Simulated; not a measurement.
# CsCu2I3: properties at the relaxed cell, part 2 of 3

The task, for CsCu2I3: compute the optical spectrum and see how the gap depends on the functional.

DFT PBE, scalar-relativistic, plane waves, PAW. Earlier steps stand in the parts before. Steps at another level of theory say so in their titles or inputs.

### 3 The same geometry with r2SCAN

Input file input.yaml:

```yaml
crystal:
  lattice:
    - [5.0940352748, -6.8717189582, 0.0]
    - [5.0940352748, 6.8717189582, 0.0]
    - [0.0, 0.0, 6.4250750929]
  atoms:
    - { symbol: Cs, position: [0.3365974405, 0.6634025595, 0.25] }
    - { symbol: Cs, position: [0.6634025595, 0.3365974405, 0.75] }
    - { symbol: Cu, position: [0.8704833679, 0.8704833679, 0.0] }
    - { symbol: Cu, position: [0.1295166321, 0.1295166321, 0.5] }
    - { symbol: Cu, position: [0.1295166321, 0.1295166321, 0.0] }
    - { symbol: Cu, position: [0.8704833679, 0.8704833679, 0.5] }
    - { symbol: I, position: [0.8774511093, 0.1225488907, 0.25] }
    - { symbol: I, position: [0.1225488907, 0.8774511093, 0.75] }
    - { symbol: I, position: [0.8361279352, 0.6153057506, 0.25] }
    - { symbol: I, position: [0.1638720648, 0.3846942494, 0.75] }
    - { symbol: I, position: [0.6153057506, 0.8361279352, 0.75] }
    - { symbol: I, position: [0.3846942494, 0.1638720648, 0.25] }
basis:
  ecutwfc: 500
kpoints:
  mp_grid: { grid: [4, 4, 6] }
  band_path:
    path:
      - [[0.0, 0.0, 0.0], [-0.5, 0.5, 0.0], [-0.38738304, 0.61261696, 0.0]]
      - [[0.38738304, 0.38738304, 0.0], [0.0, 0.0, 0.0], [0.0, 0.0, 0.5], [0.38738304, 0.38738304, 0.5]]
      - [[-0.38738304, 0.61261696, 0.5], [-0.5, 0.5, 0.5], [-0.5, 0.5, 0.0]]
      - [[0.0, 0.0, 0.0], [0.0, 0.5, 0.0], [0.0, 0.5, 0.5], [0.0, 0.0, 0.5], [-0.5, 0.5, 0.5]]
    npoints: 10
hamiltonian:
  xc: r2scan
scf:
  occupations: { method: gaussian, width: 0.02 }
  n_extra_bands: 30
output:
  forces: true
  stress: true
  eigenvalues: true
  populations: true
  dos: { projected: true, de: 0.02, nscf_kmesh: { grid: [6, 6, 9] } }
  bader: false
  write_density: true
  write_potential: true
  elf: true
  volumetric_format: npy
```

Run with:

```console
dft run input.yaml --threads 8 --pin off --max-ram 22528MiB --backend cpu --events-out ev --progress --plain --runs-dir out
```

The program printed:

```text
Warning: RAYON_NUM_THREADS=8 ignored (pool sized by the plan → 8); use --threads N
scf.n_extra_bands = 30 over 98 filled bands (N_el = 196.0): the run solves 128 bands
Engine: dft, x86_64-unknown-linux-gnu
Pseudopotentials: kind: paw
Pseudopotential: Cs, paw, valence charge 9, recommended cutoff 500 eV (meta_gga), Cs.paw
Pseudopotential: Cu, paw, valence charge 19, recommended cutoff 500 eV (meta_gga), Cu.paw
Pseudopotential: I, paw, valence charge 17, recommended cutoff 500 eV (meta_gga), I.paw
Functional definition: r2SCAN
  parameter k0 = 0.174
  parameter k1 = 0.065
  parameter a1 = 4.9479
  exchange = r2scan_x(k0 = k0, k1 = k1, a1 = a1)
  correlation = r2scan_c
Crystal: 12 atoms, lattice volume = 449.817 Å³
Basis set: ecut = 500 eV, 11465 PW (Γ), exchange–correlation on 256×256×192 points (64 copies of the dense FFT grid, shifted against one another)
Bands: 128, of which v1, the nominal top of the filled ones, is band 98 counted from 1 (97 counted from 0)
Symmetry: 8 space group operations
Space group: Cmcm (ITA 63), of the structure as read, at distance tolerance 7.7e-5 Å
k-points: 28 of 96
Non-local potential: Cs, projectors of the file, l = 0: 3, l = 1: 2, l = 2: 2, l = 3: 2
Non-local potential: Cu, projectors of the file, l = 0: 3, l = 1: 2, l = 2: 3, l = 3: 1
Non-local potential: I, projectors of the file, l = 0: 2, l = 1: 2, l = 2: 2, l = 3: 2
PAW form: soft (Blöchl's): semilocal exchange-correlation on the pseudo side does not see the compensation charge
PAW frozen core: Cs, regenerated for the run's functional (the file was generated under x = pbe(κ = 0.804, μ = 0.2195149727645171), c = pbe(β = 0.06672455060314922))
PAW frozen core: Cu, regenerated for the run's functional (the file was generated under x = pbe(κ = 0.804, μ = 0.2195149727645171), c = pbe(β = 0.06672455060314922))
PAW frozen core: I, regenerated for the run's functional (the file was generated under x = pbe(κ = 0.804, μ = 0.2195149727645171), c = pbe(β = 0.06672455060314922))
PAW one-centre angular grid: Cs, 302 points (default); XC on 160 Gauss nodes
PAW one-centre angular grid: Cu, 590 points (default); XC on 160 Gauss nodes
PAW one-centre angular grid: I, 590 points (default); XC on 160 Gauss nodes
Initial density: superposition of atomic densities (neutral atoms: chi_scale 0, normalization atom), corrected by the library's trained network
Initial wavefunctions: pseudopotential atomic-orbital guess
Functional: x = r2scan, c = r2scan; τ floored in thin density (d = 2e-4 eV/Å³)
SCF iter   1: F=—  HF=-83073.868594 eV  |F-HF|=—  |Δ(HF+E_count)|=         —  Δρ=1.64e-2  dr2=7.19e-1  dr2_τ=7.47e-3  ethr=1.77e-3  ⟨swp⟩=7.9  Hψ=16634  notcnv=0  defer=300
preconditioner: auto → Resta (q_TF=auto, 2.376 Å⁻¹)  ε∞=3.9  [insulator: Δε(μ)=2.524 eV  Ē_g=10.316 eV  σ=0.020 eV  W_gap=1.00  n_scr=98 (ndim 8)  ℏωp=17.5 eV  f_vac=0.206  D(μ)=0.00/eV (n_scr^D=0)  ε∞_Penn≈3.9]
SCF iter   2: F=—  HF=-83073.885787 eV  |F-HF|=—  |Δ(HF+E_count)|=   1.72e-2  Δρ=1.00e-2  dr2=2.76e-1  dr2_τ=6.02e-3  ethr=3.67e-4  ⟨swp⟩=2.9  Hψ=7152  notcnv=0  defer=675
SCF iter   3: F=—  HF=-83073.784318 eV  |F-HF|=—  |Δ(HF+E_count)|=   1.01e-1  Δρ=3.44e-3  dr2=3.49e-2  dr2_τ=4.23e-4  ethr=1.41e-4  ⟨swp⟩=2.1  Hψ=5820  notcnv=0  defer=675
SCF iter   4: F=—  HF=-83073.779495 eV  |F-HF|=—  |Δ(HF+E_count)|=   4.82e-3  Δρ=3.87e-4  dr2=8.47e-4  dr2_τ=4.02e-5  ethr=1.78e-5  ⟨swp⟩=2.1  Hψ=4877  notcnv=0  defer=674
SCF iter   5: F=—  HF=-83073.779853 eV  |F-HF|=—  |Δ(HF+E_count)|=   3.58e-4  Δρ=1.80e-4  dr2=1.32e-4  dr2_τ=5.95e-6  ethr=4.32e-7  ⟨swp⟩=2.0  Hψ=4365  notcnv=0  defer=674
SCF iter   6: F=—  HF=-83073.779915 eV  |F-HF|=—  |Δ(HF+E_count)|=   6.22e-5  Δρ=6.11e-5  dr2=1.34e-5  dr2_τ=3.26e-7  ethr=6.74e-8  ⟨swp⟩=2.0  Hψ=4310  notcnv=0  defer=674
SCF iter   7: F=—  HF=-83073.780231 eV  |F-HF|=—  |Δ(HF+E_count)|=   3.16e-4  Δρ=2.26e-5  dr2=2.08e-6  dr2_τ=1.78e-8  ethr=6.84e-9  ⟨swp⟩=2.8  Hψ=5043  notcnv=0  defer=674
SCF iter   8: F=-83073.780232 eV  HF=-83073.780232 eV  |F-HF|=5.55e-8  |Δ(HF+E_count)|=   5.02e-7  Δρ=3.67e-6  dr2=8.20e-8  dr2_τ=2.81e-9  ethr=5.10e-11  ⟨swp⟩=17.4  Hψ=33835  notcnv=0
SCF 1 converged in 8 iterations: F = -83073.780232 eV  dr2 = 8.20e-8
NSCF: frozen V_eff on 114 k-points
NSCF: frozen V_eff on 65 k-points
SCF converged after 8 iterations
Free energy (F): -83073.780232 eV
Harris-Foulkes:  -83073.780232 eV  (|F-HF|=5.55e-8)
Internal energy: -83073.780232 eV  (E = F + TS)
E sigma→0 (E₀):  -83073.780232 eV
Fermi energy:    6.811236 eV
--- Per-component energies (eV) ---
  E_band       = -4793.305307
  E_kinetic    = 2616.427834
  E_local      = -47410.827712  (includes V_loc(G=0)·N_el)
  E_nonlocal   = 1163.297689
  E_hartree    = 22509.204007
  E_xc         = -1375.085236
  E_vxc        = -1595.414595  (∫ρ·V_xc dr)
  E_paw        = -45992.170361  (= ΣΔE_a)
  E_vpaw       = -4681.851158  (= ΣTr[D̂ρ^β])
  E_aug_tail   = 0.000415  (compensation charges beyond the density's cutoff)
  E_vtau       = 96.648943  (kinetic-family band-sum trace: ∫τ·v_τ [+ j·A + Jᵃ·Aᵃ] dr)
  E_ewald      = -14583.960513
  E_core_change = -0.666355  (= ΣΔE_core)
  E_smearing   = -0.000000  (= −TS)
  E_closure    = 0.000000  (closes the sum)
  Σ components = -83073.780232   (vs F -83073.780232, Δ=0.00e0)
--- Forces (eV/Å), atoms counted from 1 ---
  atom   1  Cs     0.00000000     0.00899007     0.00000000
  atom   2  Cs     0.00000000    -0.00899007    -0.00000000
  atom   3  Cu     0.05205533    -0.00000000     0.00000000
  atom   4  Cu    -0.05205533    -0.00000000     0.00000000
  atom   5  Cu    -0.05205533     0.00000000    -0.00000000
  atom   6  Cu     0.05205533     0.00000000    -0.00000000
  atom   7  I      0.00000000    -0.11995518    -0.00000000
  atom   8  I      0.00000000     0.11995518     0.00000000
  atom   9  I      0.05333430     0.06001771     0.00000000
  atom  10  I     -0.05333430    -0.06001771    -0.00000000
  atom  11  I      0.05333430    -0.06001771    -0.00000000
  atom  12  I     -0.05333430     0.06001771     0.00000000
  max |Σ_I F_I| component: 1.39e-17 eV/Å
--- Stress (GPa, compression-positive) ---
       -0.718911       0.000000      -0.000000
        0.000000      -0.735308      -0.000000
       -0.000000      -0.000000      -0.773781
  P = ⅓ Tr σ = -0.7427 GPa (-7.427 kbar)
--- Band table (eV; the first three rows and the last of 28) ---
  k-point 0: bands = ["-109.2789", "-109.2788", "-109.2774", "-109.2773", "-65.1818", "-65.1816", "-65.1741", "-65.1723", "-65.1723", "-65.1705", "-65.1615", "-65.1613", "-65.1088", "-65.1073", "-65.1071", "-65.1056", "-40.8069", "-40.8067", "-40.7988", "-40.7988", "-40.7560", "-40.7558", "-40.7536", "-40.7535", "-40.7340", "-40.7340", "-40.1030", "-40.1030", "-40.1027", "-40.1027", "-40.0984", "-40.0984", "-40.0984", "-40.0984", "-40.0569", "-40.0568", "-40.0568", "-40.0568", "-40.0366", "-40.0366", "-40.0364", "-40.0364", "-40.0315", "-40.0315", "-40.0315", "-40.0314", "-16.8552", "-16.8524", "-8.2004", "-7.9003", "-7.2881", "-7.2288", "-7.1304", "-7.1270", "-3.3548", "-3.3478", "-3.3129", "-3.2974", "-3.2947", "-3.2894", "0.3727", "0.5592", "0.8655", "1.4068", "1.6441", "1.8679", "2.0773", "2.3052", "2.4505", "2.4787", "2.5592", "2.6095", "2.7419", "2.7437", "2.8205", "3.0006", "3.2359", "3.5774", "3.5795", "3.7320", "3.9764", "4.0286", "4.1180", "4.1837", "4.2485", "4.3618", "4.3853", "4.4114", "4.5039", "4.6959", "4.7084", "4.8947", "4.9181", "4.9610", "5.0559", "5.2254", "5.2618", "5.6637", "7.9588", "8.5814", "9.0344", "9.1545", "9.3604", "9.4052", "9.7802", "9.9413", "10.0664", "10.3222", "10.5947", "10.7513", "11.4631", "11.6422", "11.7599", "11.8738", "11.9331", "12.0130", "12.1852", "12.4402", "12.5265", "12.5429", "12.8726", "13.0679", "13.2244", "13.5318", "13.8399", "14.1672", "14.3650", "14.6792"]
  k-point 1: bands = ["-109.2789", "-109.2788", "-109.2774", "-109.2773", "-65.1818", "-65.1816", "-65.1740", "-65.1724", "-65.1722", "-65.1706", "-65.1615", "-65.1613", "-65.1087", "-65.1074", "-65.1070", "-65.1057", "-40.8069", "-40.8067", "-40.7988", "-40.7988", "-40.7559", "-40.7558", "-40.7536", "-40.7535", "-40.7340", "-40.7340", "-40.1030", "-40.1029", "-40.1028", "-40.1028", "-40.0984", "-40.0984", "-40.0984", "-40.0984", "-40.0569", "-40.0568", "-40.0568", "-40.0568", "-40.0366", "-40.0366", "-40.0365", "-40.0364", "-40.0315", "-40.0315", "-40.0315", "-40.0314", "-16.8549", "-16.8524", "-8.1767", "-7.9139", "-7.2750", "-7.2311", "-7.1502", "-7.1352", "-3.3537", "-3.3418", "-3.3102", "-3.3041", "-3.2986", "-3.2946", "0.3997", "0.5214", "0.8751", "1.4688", "1.5922", "1.6302", "2.3456", "2.3507", "2.4450", "2.4944", "2.5323", "2.6190", "2.6419", "2.7283", "2.8426", "3.0447", "3.1575", "3.4871", "3.6044", "3.7885", "3.9505", "4.0531", "4.0912", "4.2019", "4.2938", "4.3609", "4.3732", "4.4647", "4.5127", "4.7351", "4.7508", "4.8998", "4.9529", "4.9937", "5.0862", "5.1764", "5.2213", "5.5991", "8.2233", "8.5527", "9.2100", "9.2805", "9.4680", "9.4698", "9.6787", "9.6890", "10.0368", "10.1403", "10.5921", "11.2621", "11.2781", "11.3260", "11.7422", "11.7960", "12.0193", "12.0325", "12.0814", "12.5311", "12.6246", "12.7154", "13.0619", "13.1334", "13.3036", "13.4249", "13.5287", "13.9829", "14.0312", "14.1880"]
  k-point 2: bands = ["-109.2789", "-109.2788", "-109.2774", "-109.2773", "-65.1818", "-65.1816", "-65.1737", "-65.1727", "-65.1718", "-65.1709", "-65.1615", "-65.1614", "-65.1084", "-65.1077", "-65.1067", "-65.1060", "-40.8069", "-40.8068", "-40.7988", "-40.7988", "-40.7559", "-40.7559", "-40.7536", "-40.7535", "-40.7340", "-40.7340", "-40.1029", "-40.1029", "-40.1028", "-40.1028", "-40.0984", "-40.0984", "-40.0984", "-40.0984", "-40.0569", "-40.0568", "-40.0568", "-40.0568", "-40.0366", "-40.0365", "-40.0365", "-40.0365", "-40.0315", "-40.0315", "-40.0315", "-40.0314", "-16.8541", "-16.8527", "-8.1128", "-7.9576", "-7.2408", "-7.2333", "-7.1916", "-7.1597", "-3.3509", "-3.3394", "-3.3180", "-3.3165", "-3.3013", "-3.2904", "0.4549", "0.4854", "0.9286", "1.2893", "1.5531", "1.6075", "2.3767", "2.4166", "2.4804", "2.5243", "2.5351", "2.5634", "2.6532", "2.7060", "2.8785", "3.0334", "3.1331", "3.3271", "3.6669", "3.8153", "3.9460", "4.0466", "4.1161", "4.2384", "4.3088", "4.3398", "4.3800", "4.5015", "4.6004", "4.8444", "4.8570", "4.9183", "5.0202", "5.0794", "5.1053", "5.1415", "5.1968", "5.4271", "8.4480", "8.5934", "9.2234", "9.3236", "9.5039", "9.5496", "9.6825", "9.7560", "10.4746", "10.4776", "10.6710", "10.8746", "11.3221", "11.4341", "11.5742", "11.6057", "11.6256", "11.6618", "12.4317", "12.4918", "12.5025", "12.7092", "12.8576", "13.3462", "13.3902", "13.4361", "13.4647", "13.7160", "13.8852", "13.9683"]
  k-point 27: bands = ["-109.2789", "-109.2789", "-109.2774", "-109.2774", "-65.1817", "-65.1817", "-65.1732", "-65.1732", "-65.1714", "-65.1714", "-65.1614", "-65.1614", "-65.1080", "-65.1080", "-65.1064", "-65.1064", "-40.8068", "-40.8068", "-40.7988", "-40.7988", "-40.7559", "-40.7559", "-40.7535", "-40.7535", "-40.7340", "-40.7340", "-40.1029", "-40.1029", "-40.1028", "-40.1028", "-40.0984", "-40.0984", "-40.0984", "-40.0984", "-40.0569", "-40.0569", "-40.0568", "-40.0568", "-40.0365", "-40.0365", "-40.0365", "-40.0365", "-40.0315", "-40.0315", "-40.0314", "-40.0314", "-16.8532", "-16.8532", "-8.0078", "-8.0078", "-7.2618", "-7.2618", "-7.2025", "-7.2025", "-3.3104", "-3.3104", "-3.3083", "-3.3083", "-3.2938", "-3.2938", "0.6778", "0.6778", "1.2891", "1.2891", "1.6596", "1.6596", "1.9711", "1.9711", "2.2961", "2.2961", "2.3692", "2.3692", "2.6989", "2.6989", "2.9830", "2.9830", "3.1355", "3.1355", "3.7322", "3.7322", "4.0127", "4.0127", "4.2111", "4.2111", "4.3006", "4.3006", "4.5216", "4.5216", "4.7278", "4.7278", "4.8809", "4.8809", "4.9329", "4.9329", "5.1167", "5.1167", "5.1897", "5.1897", "9.2267", "9.2267", "9.9253", "9.9253", "9.9683", "9.9683", "10.3358", "10.3358", "10.8864", "10.8864", "11.1590", "11.1590", "11.2102", "11.2102", "11.5459", "11.5459", "11.8799", "11.8799", "12.3734", "12.3734", "12.3982", "12.3982", "12.7125", "12.7125", "12.7527", "12.7527", "13.0523", "13.0523", "13.3486", "13.3486"]
--- Löwdin populations: 12 sites ---
  site symbol       q [e]
     0     Cs      8.2679
     1     Cs      8.2679
     2     Cu     18.5219
     3     Cu     18.5219
     4     Cu     18.5219
     5     Cu     18.5219
     6      I     17.3013
     7      I     17.3013
     8      I     17.5022
     9      I     17.5022
    10      I     17.5022
    11      I     17.5022
  spilling = 0.003904 (of n_electrons = 196.000000)
```

Wall time 53 s (8 threads of Intel Xeon 6975P-C (Granite Rapids), shared host); peak memory 6.5 GiB.

Site by site:

```tsv
atom	Löwdin electrons
Cs1	8.27
Cs2	8.27
Cu3	18.52
Cu4	18.52
Cu5	18.52
Cu6	18.52
I7	17.30
I8	17.30
I9	17.50
I10	17.50
I11	17.50
I12	17.50
```

The Löwdin counts miss 0.77 of the 196 electrons, which the atomic orbitals do not span, so they are no charges.

bands.tsv at the labelled points (eV, zero at the valence-band top; the bands nearest the gap):

```tsv
point	band 95	band 96	band 97	band 98	band 99	band 100	band 101	band 102
Γ	-0.61	-0.44	-0.40	0.00	2.30	2.92	3.37	3.49
Y	-0.66	-0.64	-0.38	-0.21	3.25	3.40	3.63	3.93
C0	-0.66	-0.61	-0.40	-0.22	3.15	3.45	3.75	4.12
Σ0	-0.66	-0.61	-0.40	-0.22	3.15	3.45	3.75	4.12
Γ	-0.61	-0.44	-0.40	0.00	2.30	2.92	3.37	3.49
Z	-0.51	-0.51	-0.48	-0.48	2.81	2.81	3.43	3.43
A0	-0.54	-0.54	-0.49	-0.49	3.51	3.51	4.05	4.05
E0	-0.54	-0.54	-0.49	-0.49	3.51	3.51	4.05	4.05
T	-0.55	-0.55	-0.47	-0.47	3.56	3.56	4.26	4.26
Y	-0.66	-0.64	-0.38	-0.21	3.25	3.40	3.63	3.93
Γ	-0.61	-0.44	-0.40	0.00	2.30	2.92	3.37	3.49
S	-0.69	-0.51	-0.42	-0.13	3.08	3.19	3.85	3.88
R	-0.54	-0.54	-0.47	-0.47	3.27	3.27	3.71	3.71
Z	-0.51	-0.51	-0.48	-0.48	2.81	2.81	3.43	3.43
T	-0.55	-0.55	-0.47	-0.47	3.56	3.56	4.26	4.26
```

Highest filled and lowest empty level along the path:

```
distance (1/Å)  highest filled (eV)  lowest empty (eV)
          0.00                 0.00               2.30
          0.18                -0.06               2.67
          0.37                -0.19               3.24
          0.48                -0.22               3.24
          0.54                -0.22               3.21
          0.60                -0.22               3.15
          0.74                -0.22               3.02
          0.93                -0.08               2.54
          1.12                -0.01               2.32
          1.32                -0.14               2.79
          1.51                -0.40               2.77
          1.71                -0.48               2.91
          1.90                -0.51               3.28
          2.04                -0.49               3.51
          2.10                -0.48               3.55
          2.15                -0.47               3.56
          2.28                -0.39               3.51
          2.47                -0.27               3.31
          2.67                -0.21               3.25
          2.78                -0.04               2.46
          2.94                -0.11               2.96
          3.10                -0.13               3.09
          3.30                -0.21               3.12
          3.49                -0.43               3.26
          3.66                -0.48               3.15
          3.81                -0.48               2.89
          3.97                -0.48               2.83
          4.15                -0.47               3.17
          4.34                -0.47               3.54
```

States per cell in windows of 1 eV, from dos.tsv and pdos.tsv (zero at the valence-band top):

| from | to | total | Cu 4s | Cu 3d | I 5p |
| --- | --- | --- | --- | --- | --- |
| -5 | -4 | 7.53 | 0.63 | 1.05 | 5.57 |
| -4 | -3 | 15.34 | 0.21 | 3.47 | 11.21 |
| -3 | -2 | 10.81 | 0.03 | 3.88 | 6.71 |
| -2 | -1 | 20.54 | 0.04 | 18.35 | 1.94 |
| -1 | 0 | 18.07 | 0.07 | 12.60 | 5.06 |
| 0 | 1 | 0.00 | 0.00 | 0.00 | 0.00 |
| 1 | 2 | 0.00 | 0.00 | 0.00 | 0.00 |
| 2 | 3 | 0.97 | 0.41 | 0.02 | 0.18 |
| 3 | 4 | 7.30 | 2.77 | 0.10 | 1.07 |
| 4 | 5 | 10.47 | 0.95 | 0.05 | 0.55 |
| 5 | 6 | 13.34 | 0.33 | 0.04 | 0.29 |
| 6 | 7 | 14.01 | 0.37 | 0.03 | 0.32 |
| 7 | 8 | 10.33 | 0.17 | 0.02 | 0.13 |

Below -5 eV lie 124 or so more states.

The maps below are laid out on this run's own conventional cell (a, b, c = 10.188, 13.743, 6.425 Å).

Density in a lattice plane of the grid's cell (edges 10.19 and 13.74 Å, at 0.250 of the third edge), which holds Cs and I.

Values in e/Å³, 12 rows by 8 columns:
```
0.02 0.15 8.96 0.56 0.02 0.56 8.96 0.15
0.01 0.09 1.32 0.30 0.02 0.30 1.32 0.09
0.41 0.05 0.04 0.03 0.07 0.03 0.04 0.05
0.00 0.30 0.01 0.20 4.21 0.20 0.01 0.30
0.55 0.06 0.02 0.26 5.96 0.26 0.02 0.06
0.01 0.06 0.16 0.12 0.11 0.12 0.16 0.06
0.02 0.56 8.96 0.15 0.02 0.15 8.96 0.56
0.02 0.30 1.32 0.09 0.01 0.09 1.32 0.30
0.07 0.03 0.04 0.05 0.41 0.05 0.04 0.03
4.21 0.20 0.01 0.30 0.00 0.30 0.01 0.20
5.96 0.26 0.02 0.06 0.55 0.06 0.02 0.26
0.11 0.12 0.16 0.06 0.01 0.06 0.16 0.12
```
Columns run along the first of these edges and rows up along the second, over one cell in 8 and 12 even steps from the bottom left corner. Atoms in the plane (fractional): Cs at (0.00, 0.66), Cs at (0.50, 0.16), I at (0.00, 0.12), I at (0.50, 0.62), I at (0.23, 0.39), I at (0.73, 0.89), I at (0.27, 0.89), I at (0.77, 0.39).

ELF in the same plane.

Ten even steps from '0' (0.00) to '9' (0.89):
```
002666794049766620
005733586068533750
005864684048646850
000798850005889700
982034102520143028
599100178887100199
079300586268500397
997000475157400079
530000156665100003
004764112221146740
049766620002666794
068533750005733586
048646850005864684
005889700000798850
520143028982034102
887100199599100178
268500397079300586
157400079997000475
665100003530000156
221146740004764112
```
Columns run along the first of these edges and rows up along the second, over one cell in 18 and 20 even steps from the bottom left corner. Atoms in the plane (fractional): Cs at (0.00, 0.66), Cs at (0.50, 0.16), I at (0.00, 0.12), I at (0.50, 0.62), I at (0.23, 0.39), I at (0.73, 0.89), I at (0.27, 0.89), I at (0.77, 0.39).

Both are smooth fields of the valence electrons: close to the nuclei they are not physical.

Maxima of ELF outside the ion cores: 0.83 beside I, off the lines to its neighbours, 1.4 Å from I.

[end of part 2 of 3]
